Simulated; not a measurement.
# Co5Si6Ru: a closer look at a trial structure, part 4 of 4

Aim: for this structure of Co5Si6Ru, compute bands, density of states and charges, tighten the relaxation and compute its phonons.

DFT PBE, scalar-relativistic, plane waves, PAW.

## 5. Zone-centre modes

input.yaml reads:

```yaml
crystal:
  lattice:
    - [2.8438751952, 0.0, 0.0]
    - [0.0, 2.8438751952, 0.0]
    - [0.0, 0.0, 16.5204943871]
  atoms:
    - { symbol: Co, position: [0.0, 0.0, 0.6637929936], spin: 0.61 }
    - { symbol: Co, position: [0.0, 0.0, 0.8277021724], spin: 0.52 }
    - { symbol: Co, position: [0.0, 0.0, 0.1722978276], spin: 0.52 }
    - { symbol: Co, position: [0.0, 0.0, 0.3362070064], spin: 0.61 }
    - { symbol: Co, position: [0.0, 0.0, 0.5], spin: 0.59 }
    - { symbol: Si, position: [0.5, 0.5, 0.7456481254] }
    - { symbol: Si, position: [0.5, 0.5, 0.9087159856] }
    - { symbol: Si, position: [0.5, 0.5, 0.0912840144] }
    - { symbol: Si, position: [0.5, 0.5, 0.2543518746] }
    - { symbol: Si, position: [0.5, 0.5, 0.4180727463] }
    - { symbol: Si, position: [0.5, 0.5, 0.5819272537] }
    - { symbol: Ru, position: [0.0, 0.0, 0.0] }
basis:
  ecutwfc: 420
kpoints:
  mp_grid: { grid: [14, 14, 4] }
hamiltonian:
  xc: pbe
scf:
  occupations: { method: gaussian, width: 0.2 }
output:
  eigenvalues: true
  populations: true
magnetization:
  spin_polarized: true
phonons:
  method: dfpt
```

Launch:

```
> dft run input.yaml --threads 4 --pin off --max-ram 8192MiB --backend cpu --events-out ev --progress --plain --runs-dir out
```

The program printed:

```text
Warning: RAYON_NUM_THREADS=4 ignored (pool sized by the plan → 4); use --threads N
zone centre: on kpoints.mp_grid the ground state, and the responses unless they are solved on pairs of k-points, stand on 192 of the mesh's 784 k-points, reduced under 4 symmetry operations, with k and −k counted as one. Each operation leaves every solved displacement unchanged or reverses it
Engine: dft, aarch64-unknown-linux-gnu
Pseudopotentials: kind: paw
Pseudopotential: Co, paw, valence charge 17, recommended cutoff 420 eV (normal), Co.paw
Pseudopotential: Si, paw, valence charge 4, recommended cutoff 420 eV (normal), Si.paw
Pseudopotential: Ru, paw, valence charge 16, recommended cutoff 420 eV (normal), Ru.paw
Functional definition: PBE
  parameter kappa = 0.804
  parameter beta = 0.06672455060314922
  exchange = pbe_x(kappa = kappa, mu = beta*pi^2/3)
  correlation = pbe_c(beta = beta)
Crystal: 12 atoms, lattice volume = 133.612 Å³
Basis set: ecut = 420 eV, 2619 PW (Γ), exchange–correlation on 40×40×240 points (8 copies of the dense FFT grid, shifted against one another)
Bands: 77, of which v1, the nominal top of the filled ones, is band 63 counted from 1 (62 counted from 0)
Symmetry: 16 space group operations
Space group: P4/mmm (ITA 123), of the structure as read, at distance tolerance 5.1e-5 Å
Magnetic group: BNS 123.339 (UNI 999), of the structure as read, at distance tolerance 5.1e-5 Å
k-points: 108 of 784
Non-local potential: Co, projectors of the file, l = 0: 3, l = 1: 2, l = 2: 3, l = 3: 1
Non-local potential: Si, projectors of the file, l = 0: 2, l = 1: 2, l = 2: 2
Non-local potential: Ru, projectors of the file, l = 0: 3, l = 1: 2, l = 2: 2, l = 3: 1
PAW form: soft (Blöchl's): semilocal exchange-correlation on the pseudo side does not see the compensation charge
PAW one-centre angular grid: Co, 590 points (default); XC on 64 Gauss nodes
PAW one-centre angular grid: Si, 110 points (default); XC on 64 Gauss nodes
PAW one-centre angular grid: Ru, 590 points (default); XC on 64 Gauss nodes
Initial density: superposition of atomic densities (chi_scale 0.1, normalization cell)
Starting moments: Σ|m| = 2.85 μB on 5 of 12 sites
Initial wavefunctions: pseudopotential atomic-orbital guess
Functional: x = pbe(κ = 0.804, μ = 0.2195149727645171), c = pbe(β = 0.06672455060314922)
SCF 1 converged in 20 iterations: F = -35329.472686 eV  dr2 = 1.24e-8
a single point of the input's cell can leave the moments in the input for a lower state (scf.lower_state_search): this run first made a single point of its cell. This run's own SCFs start from the density of the state that the single point found, with the moments in the input. The single point stayed on the moments in the input.
k-points: 192 of 784 (irreducible under 4 space group operations, time reversal used)
Initial density: read from a saved state, or passed on in memory by an earlier SCF of this step, an earlier step, the calling program or the single point that the run made first
Stability of the state it starts from, as read at its close in the collinear treatment: not read negative (Ritz values of 1 − χ₀K, real part plus size of imaginary part, from 0.56 to 0.74, by its mixing steps under the symmetry group of the SCF that read it); its run was given moments
Starting moments: Σ|m| = 2.85 μB on 5 of 12 sites; this step starts from the density that it was given
iter 1 solved again at ethr=3.30e-7 eV; its pass at ethr=3.10e-3 eV (dr2=4.13e-4 eV) is discarded
SCF iter   1: F=—  HF=-35329.472684 eV  |F-HF|=—  |Δ(HF+E_count)|=         —  Δρ=5.14e-7 (↑3.33e-7 ↓5.14e-7)  dr2=3.62e-10  dr2_m=7.94e-11  M=2.568 μB ∫|m|=2.792 μB  β_m=0.65  ethr=3.30e-7  ⟨swp⟩=3.0  Hψ=188132  notcnv=0
eigensolver tolerance schedule: the retry pair's looser diagonalisation over-reported the residual by 1139231.04 of it (diagonalisation noise at an unbounded share of the residual, at the tolerance the schedule requests for it); recorded, not acted on — ethr = c·dr2/N_el stays at c = 1.0e-1
preconditioner: auto → Kerker (q_TF=auto, 2.209 Å⁻¹)  [metal: Δε(μ)=0.001 eV  Ē_g=6.835 eV  σ=0.200 eV  W_gap=0.00  n_scr=10 (ndim 8)  ℏωp=28.2 eV  f_vac=0.000  D(μ)=8.55/eV (n_scr^D=96)]
spin=Collinear: Kerker preconditioning applied to the charge; magnetization (m = ρ↑ − ρ↓) channel mixes plain (no charge-response kernel on spin).
SCF iter   2: F=—  HF=-35329.472686 eV  |F-HF|=—  |Δ(HF+E_count)|=   2.13e-6  Δρ=3.95e-7 (↑3.95e-7 ↓2.85e-7)  dr2=6.43e-10  dr2_m=4.30e-11  M=2.568 μB ∫|m|=2.792 μB  β_m=0.30  ethr=1.00e-12  ⟨swp⟩=4.0  Hψ=97201  notcnv=0
SCF iter   3: F=—  HF=-35329.472686 eV  |F-HF|=—  |Δ(HF+E_count)|=  4.37e-11  Δρ=2.83e-7 (↑2.36e-7 ↓2.83e-7)  dr2=2.49e-10  dr2_m=4.99e-11  M=2.568 μB ∫|m|=2.792 μB  β_m=0.65  ethr=1.00e-12  ⟨swp⟩=1.2  Hψ=30038  notcnv=0
SCF iter   4: F=—  HF=-35329.472686 eV  |F-HF|=—  |Δ(HF+E_count)|=  3.64e-11  Δρ=1.47e-7 (↑1.47e-7 ↓1.32e-7)  dr2=2.98e-11  dr2_m=2.03e-11  M=2.568 μB ∫|m|=2.792 μB  β_m=0.82  ethr=1.00e-12  ⟨swp⟩=1.0  Hψ=29576  notcnv=0
SCF iter   5: F=—  HF=-35329.472686 eV  |F-HF|=—  |Δ(HF+E_count)|=  2.18e-11  Δρ=1.44e-7 (↑7.54e-8 ↓1.44e-7)  dr2=4.25e-11  dr2_m=4.24e-12  M=2.568 μB ∫|m|=2.792 μB  β_m=0.85  ethr=1.00e-12  ⟨swp⟩=1.1  Hψ=29601  notcnv=0
SCF iter   6: F=—  HF=-35329.472686 eV  |F-HF|=—  |Δ(HF+E_count)|=  1.46e-11  Δρ=9.89e-8 (↑9.77e-8 ↓9.89e-8)  dr2=1.90e-11  dr2_m=8.92e-12  M=2.568 μB ∫|m|=2.792 μB  β_m=0.92  ethr=1.00e-12  ⟨swp⟩=1.0  Hψ=29568  notcnv=0
SCF iter   7: F=—  HF=-35329.472686 eV  |F-HF|=—  |Δ(HF+E_count)|=    0.00e0  Δρ=7.11e-8 (↑7.11e-8 ↓5.58e-8)  dr2=4.80e-12  dr2_m=4.21e-12  M=2.568 μB ∫|m|=2.792 μB  β_m=0.96  ethr=1.00e-12  ⟨swp⟩=1.0  Hψ=29568  notcnv=0
SCF iter   8: F=—  HF=-35329.472686 eV  |F-HF|=—  |Δ(HF+E_count)|=  7.28e-12  Δρ=8.17e-8 (↑8.17e-8 ↓5.31e-8)  dr2=1.66e-11  dr2_m=3.22e-13  M=2.568 μB ∫|m|=2.792 μB  β_m=0.75  ethr=1.00e-12  ⟨swp⟩=1.0  Hψ=29568  notcnv=0
SCF iter   9: F=—  HF=-35329.472686 eV  |F-HF|=—  |Δ(HF+E_count)|=  7.28e-12  Δρ=3.36e-8 (↑1.45e-8 ↓3.36e-8)  dr2=1.17e-12  dr2_m=4.71e-13  M=2.568 μB ∫|m|=2.792 μB  β_m=0.73  ethr=1.00e-12  ⟨swp⟩=1.0  Hψ=29568  notcnv=0
SCF iter  10: F=—  HF=-35329.472686 eV  |F-HF|=—  |Δ(HF+E_count)|=    0.00e0  Δρ=8.47e-9 (↑2.31e-9 ↓8.47e-9)  dr2=1.88e-13  dr2_m=1.92e-14  M=2.568 μB ∫|m|=2.792 μB  β_m=0.87  ethr=1.00e-12  ⟨swp⟩=1.0  Hψ=29568  notcnv=0
SCF iter  11: F=—  HF=-35329.472686 eV  |F-HF|=—  |Δ(HF+E_count)|=  7.28e-12  Δρ=5.85e-9 (↑3.54e-9 ↓5.85e-9)  dr2=1.35e-13  dr2_m=1.84e-14  M=2.568 μB ∫|m|=2.792 μB  β_m=0.93  ethr=1.00e-12  ⟨swp⟩=1.0  Hψ=29568  notcnv=0
SCF iter  12: F=—  HF=-35329.472686 eV  |F-HF|=—  |Δ(HF+E_count)|=  7.28e-12  Δρ=5.27e-8 (↑1.74e-8 ↓5.27e-8)  dr2=1.45e-11  dr2_m=3.97e-13  M=2.568 μB ∫|m|=2.792 μB  β_m=0.97  ethr=1.00e-12  ⟨swp⟩=1.0  Hψ=29568  notcnv=0
SCF iter  13: F=-35329.472686 eV  HF=-35329.472686 eV  |F-HF|=7.28e-12  |Δ(HF+E_count)|=  7.28e-12  Δρ=1.75e-8 (↑7.12e-9 ↓1.75e-8)  dr2=1.47e-12  dr2_m=3.52e-14  M=2.568 μB ∫|m|=2.792 μB  ethr=1.00e-12  ⟨swp⟩=3.0  Hψ=88914  notcnv=0
SCF 2 converged in 13 iterations: F = -35329.472686 eV  dr2 = 1.47e-12
DFPT response loops at Γ: preconditioner auto → Kerker (q_TF=auto, 2.698 Å⁻¹) (partly filled bands, converged f_vac=0.000); β = 1.00, the filter's whole step (`scf.mixing.beta` (0.30) is not read by the response loops under this deck's `scf.mixing.preconditioner`; to damp them name `kerker` or `kerker_dos`, under which they read `scf.mixing.beta`, and type it under 1.00, their step now; both keys bind the ground state too); Broyden in place of MSR1
the run's response loops start from zero, take more passes and end by a threshold: the memory limit or budget leaves too little room for the subspace of the ground state's own states beside the solves, or none could be made (phonons.method)
```

Run time: 46 min. Hardware: 4 threads of Arm Neoverse V1, shared host.

The run hit its time limit, so its numbers aren't used.

## 6. Results

This closing draws on all 4 parts.

| quantity | value |
| --- | --- |
| gap | none (metal) |
| states at the Fermi level | 11.39 per eV per cell |

In words: Bands cross the Fermi level: a metal at this level of theory. Of the projected weight within 0.25 eV of the Fermi level, the largest part is Co 3d (73 %). Other magnetic orders were not searched.
